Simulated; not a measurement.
# Ti3O4: the cost of one run

Computed with an electronic-structure code (DFT PBE, scalar-relativistic, plane waves, PAW, unless a step's input says otherwise).

### Step 1. The structure to begin with

It takes space group Cmmm (No. 65, orthorhombic). The conventional cell has a = 5.840 Å, b = 8.143 Å, c = 3.014 Å, α = 90.00°, β = 90.00°, γ = 90.00°. Ti (site symmetry mmm) has 6 O at 2.04 to 2.09 Å in its first shell of neighbours. Ti (site symmetry 2/m) has 6 O at 2.04 to 2.10 Å in its first shell of neighbours. O (site symmetry 2mm) has 4 Ti at 2.04 Å in its first shell of neighbours. O (site symmetry m2m) is surrounded by 5 Ti at 2.09 to 2.10 Å.

Coordinates:

```xyz
63
Lattice="8.7607 -4.0716 0.0000 0.0000 8.1432 0.0000 0.0000 0.0000 9.0425" Properties=species:S:1:pos:R:3 pbc="T T T"
Ti    0.0000    0.0000    1.5071
Ti    0.0000    0.0000    4.5213
Ti    0.0000    0.0000    7.5354
Ti    2.9202    4.0716    1.5071
Ti    2.9202    4.0716    4.5213
Ti    2.9202    4.0716    7.5354
Ti    5.8405    0.0000    1.5071
Ti    5.8405    0.0000    4.5213
Ti    5.8405    0.0000    7.5354
Ti    1.4601    6.1074    0.0000
Ti    1.4601    6.1074    3.0142
Ti    1.4601    6.1074    6.0284
Ti    4.3804    2.0358    0.0000
Ti    4.3804    2.0358    3.0142
Ti    4.3804    2.0358    6.0284
Ti    7.3006   -2.0358    0.0000
Ti    7.3006   -2.0358    3.0142
Ti    7.3006   -2.0358    6.0284
Ti    1.4601    2.0358    0.0000
Ti    1.4601    2.0358    3.0142
Ti    1.4601    2.0358    6.0284
Ti    4.3804   -2.0358    0.0000
Ti    4.3804   -2.0358    3.0142
Ti    4.3804   -2.0358    6.0284
Ti    7.3006    2.0358    0.0000
Ti    7.3006    2.0358    3.0142
Ti    7.3006    2.0358    6.0284
O     1.5477    4.0716    0.0000
O     1.5477    4.0716    3.0142
O     1.5477    4.0716    6.0284
O     4.4680    0.0000    0.0000
O     4.4680    0.0000    3.0142
O     4.4680    0.0000    6.0284
O     7.3882    4.0716    0.0000
O     7.3882    4.0716    3.0142
O     7.3882    4.0716    6.0284
O     0.0000    6.0493    1.5071
O     0.0000    6.0493    4.5213
O     0.0000    6.0493    7.5354
O     2.9202    1.9777    1.5071
O     2.9202    1.9777    4.5213
O     2.9202    1.9777    7.5354
O     5.8405   -2.0939    1.5071
O     5.8405   -2.0939    4.5213
O     5.8405   -2.0939    7.5354
O     1.3725    0.0000    0.0000
O     1.3725    0.0000    3.0142
O     1.3725    0.0000    6.0284
O     4.2927    4.0716    0.0000
O     4.2927    4.0716    3.0142
O     4.2927    4.0716    6.0284
O     7.2130    0.0000    0.0000
O     7.2130    0.0000    3.0142
O     7.2130    0.0000    6.0284
O     0.0000    2.0939    1.5071
O     0.0000    2.0939    4.5213
O     0.0000    2.0939    7.5354
O     2.9202    6.1655    1.5071
O     2.9202    6.1655    4.5213
O     2.9202    6.1655    7.5354
O     5.8405    2.0939    1.5071
O     5.8405    2.0939    4.5213
O     5.8405    2.0939    7.5354
```

The runs take a perfect supercell of 63 atoms; the defect goes to fractional position (0.177, 0.588, 0.000).

### Step 2. The perfect supercell

The input, input.yaml:

```yaml
crystal:
  lattice:
    - [8.760714, -4.07158, 0.0]
    - [0.0, 8.14316, 0.0]
    - [0.0, 0.0, 9.042521]
  atoms:
    - { symbol: Ti, position: [0.0, 0.0, 0.166667] }
    - { symbol: Ti, position: [0.0, 0.0, 0.5] }
    - { symbol: Ti, position: [0.0, 0.0, 0.833333] }
    - { symbol: Ti, position: [0.333333, 0.666667, 0.166667] }
    - { symbol: Ti, position: [0.333333, 0.666667, 0.5] }
    - { symbol: Ti, position: [0.333333, 0.666667, 0.833333] }
    - { symbol: Ti, position: [0.666667, 0.333333, 0.166667] }
    - { symbol: Ti, position: [0.666667, 0.333333, 0.5] }
    - { symbol: Ti, position: [0.666667, 0.333333, 0.833333] }
    - { symbol: Ti, position: [0.166667, 0.833333, 0.0] }
    - { symbol: Ti, position: [0.166667, 0.833333, 0.333333] }
    - { symbol: Ti, position: [0.166667, 0.833333, 0.666667] }
    - { symbol: Ti, position: [0.5, 0.5, 0.0] }
    - { symbol: Ti, position: [0.5, 0.5, 0.333333] }
    - { symbol: Ti, position: [0.5, 0.5, 0.666667] }
    - { symbol: Ti, position: [0.833333, 0.166667, 0.0] }
    - { symbol: Ti, position: [0.833333, 0.166667, 0.333333] }
    - { symbol: Ti, position: [0.833333, 0.166667, 0.666667] }
    - { symbol: Ti, position: [0.166667, 0.333333, 0.0] }
    - { symbol: Ti, position: [0.166667, 0.333333, 0.333333] }
    - { symbol: Ti, position: [0.166667, 0.333333, 0.666667] }
    - { symbol: Ti, position: [0.5, 0.0, 0.0] }
    - { symbol: Ti, position: [0.5, 0.0, 0.333333] }
    - { symbol: Ti, position: [0.5, 0.0, 0.666667] }
    - { symbol: Ti, position: [0.833333, 0.666667, 0.0] }
    - { symbol: Ti, position: [0.833333, 0.666667, 0.333333] }
    - { symbol: Ti, position: [0.833333, 0.666667, 0.666667] }
    - { symbol: O, position: [0.176667, 0.588334, 0.0] }
    - { symbol: O, position: [0.176667, 0.588334, 0.333333] }
    - { symbol: O, position: [0.176667, 0.588334, 0.666667] }
    - { symbol: O, position: [0.510001, 0.255, 0.0] }
    - { symbol: O, position: [0.510001, 0.255, 0.333333] }
    - { symbol: O, position: [0.510001, 0.255, 0.666667] }
    - { symbol: O, position: [0.843334, 0.921667, 0.0] }
    - { symbol: O, position: [0.843334, 0.921667, 0.333333] }
    - { symbol: O, position: [0.843334, 0.921667, 0.666667] }
    - { symbol: O, position: [0.0, 0.742866, 0.166667] }
    - { symbol: O, position: [0.0, 0.742866, 0.5] }
    - { symbol: O, position: [0.0, 0.742866, 0.833333] }
    - { symbol: O, position: [0.333333, 0.409533, 0.166667] }
    - { symbol: O, position: [0.333333, 0.409533, 0.5] }
    - { symbol: O, position: [0.333333, 0.409533, 0.833333] }
    - { symbol: O, position: [0.666667, 0.076199, 0.166667] }
    - { symbol: O, position: [0.666667, 0.076199, 0.5] }
    - { symbol: O, position: [0.666667, 0.076199, 0.833333] }
    - { symbol: O, position: [0.156666, 0.078333, 0.0] }
    - { symbol: O, position: [0.156666, 0.078333, 0.333333] }
    - { symbol: O, position: [0.156666, 0.078333, 0.666667] }
    - { symbol: O, position: [0.489999, 0.745, 0.0] }
    - { symbol: O, position: [0.489999, 0.745, 0.333333] }
    - { symbol: O, position: [0.489999, 0.745, 0.666667] }
    - { symbol: O, position: [0.823333, 0.411666, 0.0] }
    - { symbol: O, position: [0.823333, 0.411666, 0.333333] }
    - { symbol: O, position: [0.823333, 0.411666, 0.666667] }
    - { symbol: O, position: [0.0, 0.257134, 0.166667] }
    - { symbol: O, position: [0.0, 0.257134, 0.5] }
    - { symbol: O, position: [0.0, 0.257134, 0.833333] }
    - { symbol: O, position: [0.333333, 0.923801, 0.166667] }
    - { symbol: O, position: [0.333333, 0.923801, 0.5] }
    - { symbol: O, position: [0.333333, 0.923801, 0.833333] }
    - { symbol: O, position: [0.666667, 0.590467, 0.166667] }
    - { symbol: O, position: [0.666667, 0.590467, 0.5] }
    - { symbol: O, position: [0.666667, 0.590467, 0.833333] }
basis:
  ecutwfc: 420
  fft_grid_basis: typed
kpoints:
  mp_grid: { grid: [2, 2, 1] }
hamiltonian:
  xc: pbe
  pseudopotentials: { kind: paw }
scf:
  occupations: { method: gaussian, width: 0.05 }
output:
  forces: true
  stress: false
  eigenvalues: true
  bader: false
  write_density: true
  volumetric_format: npy
```

Command:

```bash
> dft run input.yaml --threads 8 --pin off --max-ram 16384MiB --backend cpu --events-out ev --progress --plain --runs-dir out
```

What time and memory should one allow on 8 threads of Arm Neoverse V2, shared host?

About 7.3 s, with a peak of 3.2 GiB.
